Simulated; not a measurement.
# SbW4: one candidate of a structure search, part 2 of 2

Aim: relax a trial structure of SbW4 and see where it ends.

DFT PBE, scalar-relativistic, plane waves, PAW. Earlier steps stand in the parts before.

### 4 Final relaxation

The end of the coarse run is made exact in the group found at a tolerance of 0.06 Å and reduced to its primitive cell.

input.yaml reads:

```yaml
crystal:
  lattice:
    - [-2.9815626001, 2.9815626001, 2.9815626001]
    - [2.9815626001, -2.9815626001, 2.9815626001]
    - [2.9815626001, 2.9815626001, -2.9815626001]
  atoms:
    - { symbol: Sb, position: [0.0, 0.0, 0.0] }
    - { symbol: W, position: [0.0, 0.0, 0.5] }
    - { symbol: W, position: [0.5, 0.0, 0.0] }
    - { symbol: W, position: [0.5, 0.5, 0.5] }
    - { symbol: W, position: [0.0, 0.5, 0.0] }
basis:
  ecutwfc: 420
kpoints:
  mp_grid: { grid: [10, 10, 10] }
hamiltonian:
  xc: pbe
scf:
  occupations: { method: gaussian, width: 0.1 }
output:
  forces: true
  stress: true
  eigenvalues: true
relax:
  adjacent_minimum: "off"
  f_tol: 0.01
  max_steps: 80
  cell: { stress_tol: 0.05 }
```

The run is started by

```console
$ dft run input.yaml --threads 1 --pin off --max-ram 2048MiB --backend cpu --events-out ev --progress --plain --runs-dir out
```

Output:

```text
Warning: RAYON_NUM_THREADS=1 ignored (pool sized by the plan → 1); use --threads N
Engine: dft, x86_64-unknown-linux-gnu
Pseudopotentials: kind: paw
Pseudopotential: Sb, paw, valence charge 15, recommended cutoff 420 eV (normal), Sb.paw
Pseudopotential: W, paw, valence charge 14, recommended cutoff 420 eV (normal), W.paw
Functional definition: PBE
  parameter kappa = 0.804
  parameter beta = 0.06672455060314922
  exchange = pbe_x(kappa = kappa, mu = beta*pi^2/3)
  correlation = pbe_c(beta = beta)
Crystal: 5 atoms, lattice volume = 106.021 Å³
Basis set: ecut = 420 eV, 2093 PW (Γ), exchange–correlation on 72×72×72 points (8 copies of the dense FFT grid, shifted against one another)
Bands: 43, of which v1, the nominal top of the filled ones, is band 36 counted from 1 (35 counted from 0)
Symmetry: 48 space group operations
Space group: Im-3m (ITA 229), of the structure as read, at distance tolerance 4.7e-5 Å
k-points: 47 of 1000
Non-local potential: Sb, projectors of the file, l = 0: 2, l = 1: 2, l = 2: 2, l = 3: 2
Non-local potential: W, projectors of the file, l = 0: 3, l = 1: 2, l = 2: 2, l = 3: 1
PAW form: soft (Blöchl's): semilocal exchange-correlation on the pseudo side does not see the compensation charge
PAW one-centre angular grid: Sb, 590 points (default); XC on 64 Gauss nodes
PAW one-centre angular grid: W, 590 points (default); XC on 64 Gauss nodes
Initial density: superposition of atomic densities (neutral atoms: chi_scale 0, normalization atom), corrected by the library's trained network
Initial wavefunctions: pseudopotential atomic-orbital guess
Functional: x = pbe(κ = 0.804, μ = 0.2195149727645171), c = pbe(β = 0.06672455060314922)
SCF iter   1: F=—  HF=-48012.996816 eV  |F-HF|=—  |Δ(HF+E_count)|=         —  Δρ=3.34e-3  dr2=7.44e-3  ethr=1.77e-3  ⟨swp⟩=5.9  Hψ=7921  notcnv=0
preconditioner: auto → Kerker (q_TF=auto, 2.552 Å⁻¹)  [metal: Δε(μ)=0.016 eV  Ē_g=4.403 eV  σ=0.100 eV  W_gap=0.09  n_scr=18 (ndim 8)  ℏωp=19.4 eV  f_vac=0.000  D(μ)=7.54/eV (n_scr^D=78)]
SCF iter   2: F=—  HF=-48012.997135 eV  |F-HF|=—  |Δ(HF+E_count)|=   3.19e-4  Δρ=1.94e-3  dr2=2.47e-3  ethr=1.05e-5  ⟨swp⟩=2.0  Hψ=3783  notcnv=0
SCF iter   3: F=—  HF=-48012.997655 eV  |F-HF|=—  |Δ(HF+E_count)|=   5.21e-4  Δρ=2.96e-4  dr2=5.95e-5  ethr=3.48e-6  ⟨swp⟩=2.0  Hψ=2636  notcnv=0
SCF iter   4: F=—  HF=-48012.997662 eV  |F-HF|=—  |Δ(HF+E_count)|=   6.35e-6  Δρ=9.80e-5  dr2=9.21e-6  ethr=8.37e-8  ⟨swp⟩=2.1  Hψ=2708  notcnv=0
SCF iter   5: F=—  HF=-48012.997663 eV  |F-HF|=—  |Δ(HF+E_count)|=   1.33e-6  Δρ=2.25e-5  dr2=9.38e-7  ethr=1.30e-8  ⟨swp⟩=2.0  Hψ=2351  notcnv=0
SCF iter   6: F=—  HF=-48012.997663 eV  |F-HF|=—  |Δ(HF+E_count)|=   2.02e-8  Δρ=8.78e-6  dr2=1.27e-7  ethr=1.41e-10  ⟨swp⟩=9.1  Hψ=8538  notcnv=0
SCF iter   7: F=-48012.997663 eV  HF=-48012.997663 eV  |F-HF|=1.00e-9  |Δ(HF+E_count)|=   8.72e-9  Δρ=1.74e-6  dr2=3.50e-9  ethr=1.41e-10  ⟨swp⟩=4.8  Hψ=6372  notcnv=0
SCF 1 converged in 7 iterations: F = -48012.997663 eV  dr2 = 3.50e-9
relax step   1: F+E_penalty+E_count = -48012.99766302 eV  Δ(F+E_penalty+E_count) = +0.000e0 eV  max|allowed force component| = 6.258e-29 eV/Å  Δτ_max = 0.0000 Å  P = +0.096 GPa  Ω = 106.021 Å³  (7 SCF iters, dr2 threshold 1.00e-7 eV, accepted)
Crystal: 5 atoms, lattice volume = 106.206 Å³
Initial density: handed on by an earlier stage of this run
Initial wavefunctions: those handed on with the density
iter 1 solved again at ethr=2.02e-8 eV; its pass at ethr=3.10e-3 eV (dr2=1.44e-5 eV) is discarded
SCF iter   1: F=—  HF=-48012.997543 eV  |F-HF|=—  |Δ(HF+E_count)|=         —  Δρ=8.21e-5  dr2=1.22e-5  ethr=2.02e-8  ⟨swp⟩=3.1  Hψ=9772  notcnv=0
preconditioner: auto → Kerker (q_TF=auto, 2.551 Å⁻¹)  [metal: Δε(μ)=0.020 eV  Ē_g=4.402 eV  σ=0.100 eV  W_gap=0.11  n_scr=18 (ndim 8)  ℏωp=19.4 eV  f_vac=0.000  D(μ)=7.56/eV (n_scr^D=78)]
SCF iter   2: F=—  HF=-48012.997538 eV  |F-HF|=—  |Δ(HF+E_count)|=   4.83e-6  Δρ=4.86e-5  dr2=4.95e-6  ethr=1.72e-8  ⟨swp⟩=1.0  Hψ=2021  notcnv=0
SCF iter   3: F=—  HF=-48012.997537 eV  |F-HF|=—  |Δ(HF+E_count)|=   1.20e-6  Δρ=1.06e-5  dr2=2.11e-7  ethr=6.97e-9  ⟨swp⟩=2.0  Hψ=2566  notcnv=0
iter 4 did not close the SCF: its close was put off for the readings that it lacked (scf_convergence_deferred on its scf_iter line)
SCF iter   4: F=-48012.997537 eV  HF=-48012.997537 eV  |F-HF|=1.44e-9  |Δ(HF+E_count)|=   3.92e-8  Δρ=3.19e-6  dr2=1.36e-8  ethr=2.97e-10  ⟨swp⟩=2.0  Hψ=2675  notcnv=0
iter 5 did not close the SCF: its close was put off for the readings that it lacked (scf_convergence_deferred on its scf_iter line)
SCF iter   5: F=-48012.997537 eV  HF=-48012.997537 eV  |F-HF|=4.44e-10  |Δ(HF+E_count)|=  1.46e-11  Δρ=1.09e-6  dr2=1.29e-9  ethr=1.91e-11  ⟨swp⟩=2.0  Hψ=2892  notcnv=0
SCF iter   6: F=-48012.997537 eV  HF=-48012.997537 eV  |F-HF|=2.91e-11  |Δ(HF+E_count)|=  5.53e-10  Δρ=2.19e-7  dr2=5.24e-11  ethr=1.82e-12  ⟨swp⟩=1.5  Hψ=5200  notcnv=0
SCF 2 converged in 6 iterations: F = -48012.997537 eV  dr2 = 5.24e-11
relax step   2: F+E_penalty+E_count = -48012.99753720 eV  Δ(F+E_penalty+E_count) = +1.258e-4 eV  max|allowed force component| = 1.704e-29 eV/Å  Δτ_max = 0.0000 Å  P = -0.199 GPa  Ω = 106.206 Å³  energy of the carried Pulay correction = -6.610e-5 eV  (6 SCF iters, dr2 threshold 2.30e-8 eV, rejected (line search))
Crystal: 5 atoms, lattice volume = 106.081 Å³
iter 1 solved again at ethr=9.21e-9 eV; its pass at ethr=3.10e-3 eV (dr2=6.54e-6 eV) is discarded
SCF iter   1: F=—  HF=-48012.997664 eV  |F-HF|=—  |Δ(HF+E_count)|=         —  Δρ=5.53e-5  dr2=5.59e-6  ethr=9.21e-9  ⟨swp⟩=3.0  Hψ=9762  notcnv=0
preconditioner: auto → Kerker (q_TF=auto, 2.552 Å⁻¹)  [metal: Δε(μ)=0.020 eV  Ē_g=4.408 eV  σ=0.100 eV  W_gap=0.11  n_scr=18 (ndim 8)  ℏωp=19.4 eV  f_vac=0.000  D(μ)=7.55/eV (n_scr^D=78)]
SCF iter   2: F=—  HF=-48012.997660 eV  |F-HF|=—  |Δ(HF+E_count)|=   4.04e-6  Δρ=3.28e-5  dr2=2.28e-6  ethr=7.87e-9  ⟨swp⟩=1.0  Hψ=2021  notcnv=0
SCF iter   3: F=—  HF=-48012.997660 eV  |F-HF|=—  |Δ(HF+E_count)|=   5.55e-7  Δρ=7.22e-6  dr2=9.73e-8  ethr=3.21e-9  ⟨swp⟩=2.0  Hψ=2568  notcnv=0
SCF iter   4: F=—  HF=-48012.997660 eV  |F-HF|=—  |Δ(HF+E_count)|=   1.77e-8  Δρ=2.16e-6  dr2=6.10e-9  ethr=1.37e-10  ⟨swp⟩=2.0  Hψ=2675  notcnv=0
SCF iter   5: F=—  HF=-48012.997660 eV  |F-HF|=—  |Δ(HF+E_count)|=  1.09e-10  Δρ=7.38e-7  dr2=5.80e-10  ethr=8.59e-12  ⟨swp⟩=2.0  Hψ=2887  notcnv=0
SCF iter   6: F=-48012.997660 eV  HF=-48012.997660 eV  |F-HF|=2.18e-11  |Δ(HF+E_count)|=  2.69e-10  Δρ=1.48e-7  dr2=2.39e-11  ethr=1.00e-12  ⟨swp⟩=3.7  Hψ=7582  notcnv=0
SCF 3 converged in 6 iterations: F = -48012.997660 eV  dr2 = 2.39e-11
relax step   3: F+E_penalty+E_count = -48012.99765951 eV  Δ(F+E_penalty+E_count) = +3.507e-6 eV  max|allowed force component| = 1.304e-29 eV/Å  Δτ_max = 0.0000 Å  P = -0.000 GPa  Ω = 106.081 Å³  energy of the carried Pulay correction = -2.150e-5 eV  (6 SCF iters, accepted)
Initial wavefunctions: pseudopotential atomic-orbital guess (no wavefunctions were taken with the density)
iter 1 solved again at ethr=6.81e-8 eV; its pass at ethr=3.10e-3 eV (dr2=4.84e-5 eV) is discarded
SCF iter   1: F=—  HF=-48012.997688 eV  |F-HF|=—  |Δ(HF+E_count)|=         —  Δρ=1.04e-6  dr2=4.43e-10  ethr=6.81e-8  ⟨swp⟩=4.0  Hψ=13331  notcnv=0
eigensolver tolerance schedule: the retry pair's looser diagonalisation over-reported the residual by 109159.66 of it (diagonalisation noise at an unbounded share of the residual, at the tolerance the schedule requests for it); recorded, not acted on — ethr = c·dr2/N_el stays at c = 1.0e-1
SCF iter   2: F=—  HF=-48012.997682 eV  |F-HF|=—  |Δ(HF+E_count)|=   5.67e-6  Δρ=8.41e-7  dr2=1.64e-10  ethr=1.00e-12  ⟨swp⟩=4.3  Hψ=6100  notcnv=0
iter 3 did not close the SCF: its close was put off for the readings that it lacked (scf_convergence_deferred on its scf_iter line)
SCF iter   3: F=-48012.997682 eV  HF=-48012.997682 eV  |F-HF|=4.37e-11  |Δ(HF+E_count)|=  2.18e-11  Δρ=4.20e-7  dr2=4.91e-11  ethr=1.00e-12  ⟨swp⟩=1.0  Hψ=2021  notcnv=0
iter 4 did not close the SCF: its close was put off for the readings that it lacked (scf_convergence_deferred on its scf_iter line)
SCF iter   4: F=-48012.997682 eV  HF=-48012.997682 eV  |F-HF|=7.28e-12  |Δ(HF+E_count)|=  2.91e-11  Δρ=5.28e-8  dr2=4.00e-12  ethr=1.00e-12  ⟨swp⟩=1.0  Hψ=2021  notcnv=0
iter 5 did not close the SCF: its close was put off for the readings that it lacked (scf_convergence_deferred on its scf_iter line)
SCF iter   5: F=-48012.997682 eV  HF=-48012.997682 eV  |F-HF|=7.28e-12  |Δ(HF+E_count)|=  7.28e-12  Δρ=2.62e-8  dr2=1.20e-12  ethr=1.00e-12  ⟨swp⟩=1.0  Hψ=2021  notcnv=0
iter 6 did not close the SCF: its close was put off for the readings that it lacked (scf_convergence_deferred on its scf_iter line)
SCF iter   6: F=-48012.997682 eV  HF=-48012.997682 eV  |F-HF|=1.46e-11  |Δ(HF+E_count)|=  7.28e-12  Δρ=1.52e-8  dr2=3.15e-13  ethr=1.00e-12  ⟨swp⟩=1.0  Hψ=2021  notcnv=0
SCF iter   7: F=-48012.997682 eV  HF=-48012.997682 eV  |F-HF|=2.91e-11  |Δ(HF+E_count)|=  7.28e-12  Δρ=8.01e-9  dr2=9.03e-14  ethr=1.00e-12  ⟨swp⟩=2.0  Hψ=4427  notcnv=0
SCF 4 converged in 7 iterations: F = -48012.997682 eV  dr2 = 9.03e-14
relax step   4: F+E_penalty+E_count = -48012.99768217 eV  Δ(F+E_penalty+E_count) = -2.265e-5 eV  max|allowed force component| = 1.195e-29 eV/Å  Δτ_max = 0.0000 Å  P = -0.000 GPa  Ω = 106.081 Å³  stress off target by 2.20e-4 GPa  SCF on the basis re-selected at this cell (its energy is not comparable with the rows above)  (7 SCF iters)
basis re-selected at this cell: Δ(F+E_penalty+E_count) = -2.265e-5 eV, ΔP = -0.000 GPa vs the last step (what re-selecting the basis moved, of the pressure what is left beyond the Pulay correction that the steps carried, after the strain that the cell walked since its last selection, with what the two solves' SCF thresholds leave and, on support functions, any second-order correction that the steps lacked; it is no measure of the basis error at this ecutwfc). This SCF's stress stands 2.20e-4 GPa from its target on what of the cell is left free (relax.cell.stress_tol is 5.00e-2 GPa) and its largest allowed force component is 1.20e-29 eV/Å (relax.f_tol is 1.00e-2 eV/Å): within both
SCF converged after 7 iterations
Free energy (F): -48012.997682 eV
Harris-Foulkes:  -48012.997682 eV  (|F-HF|=2.91e-11)
Internal energy: -48012.959952 eV  (E = F + TS)
E sigma→0 (E₀):  -48012.978817 eV
Entropy (-TS):   -0.037730 eV (-7.546 meV/atom)
Fermi energy:    15.731978 eV
--- Per-component energies (eV) ---
  E_band       = -784.623055
  E_kinetic    = 1997.915234
  E_local      = -5258.812187  (includes V_loc(G=0)·N_el)
  E_nonlocal   = 377.514000
  E_hartree    = 2071.516321
  E_xc         = -1197.508487
  E_vxc        = -1040.326883  (∫ρ·V_xc dr)
  E_paw        = -38831.429294  (= ΣΔE_a)
  E_vpaw       = -1003.945602  (= ΣTr[D̂ρ^β])
  E_aug_tail   = -0.000240  (compensation charges beyond the density's cutoff)
  E_ewald      = -7172.155298
  E_smearing   = -0.037730  (= −TS)
  E_closure    = -0.000000  (closes the sum)
  Σ components = -48012.997682   (vs F -48012.997682, Δ=0.00e0)
--- Forces (eV/Å), atoms counted from 1 ---
  atom   1  Sb     0.00000000    -0.00000000    -0.00000000
  atom   2  W      0.00000000     0.00000000    -0.00000000
  atom   3  W      0.00000000    -0.00000000     0.00000000
  atom   4  W      0.00000000    -0.00000000     0.00000000
  atom   5  W      0.00000000    -0.00000000     0.00000000
  max |Σ_I F_I| component: 5.86e-29 eV/Å
--- Stress (GPa, compression-positive) ---
       -0.000220       0.000000      -0.000000
       -0.000000      -0.000220       0.000000
        0.000000       0.000000      -0.000220
  P = ⅓ Tr σ = -0.0002 GPa (-0.002 kbar)
--- Band table (eV; the first three rows and the last of 47) ---
  k-point 0: bands = ["-58.4157", "-58.3763", "-58.3763", "-58.3763", "-22.8971", "-22.8971", "-22.8971", "-22.7599", "-22.7599", "-22.7599", "-22.4855", "-22.4508", "-22.4508", "-22.4508", "-22.3506", "-22.3506", "-13.5800", "-13.5800", "-13.5800", "-13.4609", "-13.4609", "2.9756", "10.4226", "11.8799", "11.8799", "12.7722", "12.7722", "12.8496", "12.8496", "12.8496", "13.1674", "13.1674", "13.1674", "16.0025", "16.0025", "16.0025", "16.6664", "16.6664", "16.6664", "18.2307", "18.2307", "18.2307", "18.7887"]
  k-point 1: bands = ["-58.4147", "-58.3772", "-58.3763", "-58.3763", "-22.8956", "-22.8933", "-22.8874", "-22.7562", "-22.7557", "-22.7499", "-22.4950", "-22.4604", "-22.4593", "-22.4491", "-22.3606", "-22.3548", "-13.5797", "-13.5762", "-13.5723", "-13.4604", "-13.4604", "3.0629", "10.4773", "11.8226", "11.8489", "12.2464", "12.2715", "12.8198", "12.8367", "12.9280", "13.2605", "13.5567", "13.6190", "15.9468", "16.0880", "16.1853", "16.5778", "16.6216", "16.7333", "18.0173", "18.0679", "18.1375", "18.4444"]
  k-point 2: bands = ["-58.4119", "-58.3800", "-58.3763", "-58.3762", "-22.8921", "-22.8839", "-22.8593", "-22.7439", "-22.7422", "-22.7210", "-22.5235", "-22.4874", "-22.4839", "-22.4439", "-22.3898", "-22.3659", "-13.5790", "-13.5661", "-13.5519", "-13.4590", "-13.4590", "3.3100", "10.4332", "11.3663", "11.5084", "11.6955", "12.2650", "12.9583", "13.0351", "13.1582", "13.4793", "13.7082", "14.0717", "15.7446", "16.1147", "16.2782", "16.3763", "16.5871", "16.9776", "17.4562", "17.5706", "17.9061", "17.9628"]
  k-point 46: bands = ["-58.3956", "-58.3956", "-58.3956", "-58.3569", "-23.0182", "-22.8123", "-22.8123", "-22.8123", "-22.8070", "-22.8070", "-22.4671", "-22.4671", "-22.4671", "-22.3823", "-22.3823", "-22.3823", "-13.4965", "-13.4965", "-13.4965", "-13.4502", "-13.4502", "5.5671", "8.5558", "8.5558", "8.5558", "12.7838", "12.7838", "12.7838", "13.0755", "13.0755", "13.0755", "14.7771", "14.7771", "15.2755", "15.2755", "15.2755", "16.2358", "16.2358", "16.2358", "17.4441", "18.6615", "18.6615", "20.1037"]
--- Relaxed structure (3 steps of the walk, 2 accepted, 1 SCFs on fresh bases) ---
  F+E_penalty+E_count = -48012.99768217 eV   max|allowed force component| = 1.195e-29 eV/Å   (the final SCF, on the basis selected at the relaxed cell)
  cell:  # Å, volume = 106.0813 Å³
    - [-2.982127799381832, 2.982127799381832, 2.982127799381832]
    - [2.982127799381832, -2.982127799381832, 2.982127799381832]
    - [2.982127799381832, 2.982127799381832, -2.982127799381832]
  atoms:
    - { symbol: Sb, position: [-3.42699539564447e-48, -1.9582830832254104e-48, 2.9374246248381186e-48] }
    - { symbol: W, position: [0.0, 0.0, 0.5] }
    - { symbol: W, position: [0.5, 0.0, 0.0] }
    - { symbol: W, position: [0.5, 0.5, 0.5] }
    - { symbol: W, position: [0.0, 0.5, 0.0] }
```

Wall time 24 s (1 thread of Intel Xeon 6975P-C (Granite Rapids), shared host); peak memory 0.54 GiB.

Step by step:

```
step  energy from step 1 (eV/cell)  largest force component (eV/Å)  pressure (GPa)  volume (Å³)
   1                        0.0000                          0.0000            0.10       106.02
   2                        0.0001                          0.0000           -0.20       106.21
   3                        0.0000                          0.0000            0.00       106.08
   4                        0.0000                          0.0000            0.00       106.08
```

Step 1 is the start. Step 4 repeats the geometry before it on a plane-wave basis chosen anew for that cell, so its energy need not be comparable with the rows above. Step 2 was tried and not accepted.

Lengths and angles in the start's conventional setting:

|  | before | after | change |
| --- | --- | --- | --- |
| a (Å) | 5.963 | 5.964 | 0.0 % |
| b (Å) | 5.963 | 5.964 | 0.0 % |
| c (Å) | 5.963 | 5.964 | 0.0 % |
| volume (Å³/atom) | 21.20 | 21.22 | +0.1 % |
| shortest distance (Å) | 2.582 | 2.583 | 0.0 % |
| space group (0.01 Å) | Im-3m | Im-3m | same |

Forces and stress were held to the start's 48 operations: a distortion of lower symmetry was not tested.

### 5 A further run, with the input changed

input.yaml: that of step 4 with these lines changed.

```diff
@@ -6,3 +6,3 @@
   atoms:
-    - { symbol: Sb, position: [0.0, 0.0, 0.0] }
+    - { symbol: Sb, position: [0.0, 0.0, 0.0], spin: 2.0 }
     - { symbol: W, position: [0.0, 0.0, 0.5] }
@@ -19,6 +19,7 @@
   occupations: { method: gaussian, width: 0.1 }
+  max_iter: 100
 output:
   forces: true
+  eigenvalues: true
   stress: true
-  eigenvalues: true
 relax:
```

The run is started by

```console
$ dft run input.yaml --threads 1 --pin off --max-ram 2048MiB --backend cpu --events-out ev --progress --plain --runs-dir out
```

Output:

```text
Error: inconsistent input (magnetization.spin_polarized): false but per-atom `spin:`, `per_species`, `initial_magnetization`, `magnetic_field`, or `spin_locking` is set
```

Run time: 0.02 s. Hardware: 1 thread of Intel Xeon 6975P-C (Granite Rapids), shared host; peak memory 0.041 GiB.

### 6 What went wrong

Nothing was computed: the input was turned down at the start. Its message: «inconsistent input (magnetization.spin_polarized): false but per-atom `spin:`, `per_species`, `initial_magnetization`, `magnetic_field`, or `spin_locking` is set»

Starting moments are given, but spin polarisation is off.

The cure: switch spin polarisation on, or remove the moments.

### 7 What came out

This closing draws on all 2 parts. Changes of volume or cell count from the first structure of part 1.

| quantity | value |
| --- | --- |
| symmetry at the end (tolerance 0.05 Å) | space group Im-3m (No. 229) |
| conventional cell | a = 5.964 Å, b = 5.964 Å, c = 5.964 Å, α = 90.00°, β = 90.00°, γ = 90.00° |
| volume | 21.22 Å³/atom |
| energy over the elements | +2.16 eV/atom |
| gap on the mesh | none (metal) |

What this shows: The space group Im-3m (No. 229) is kept, and the volume per atom grows by 11.4 % from the first guess. The formation energy is positive, so the separate elements lie lower. No finished test with a distortion of lower symmetry is shown, so the end may be a saddle point. Spin-orbit coupling is left out for Sb, W.
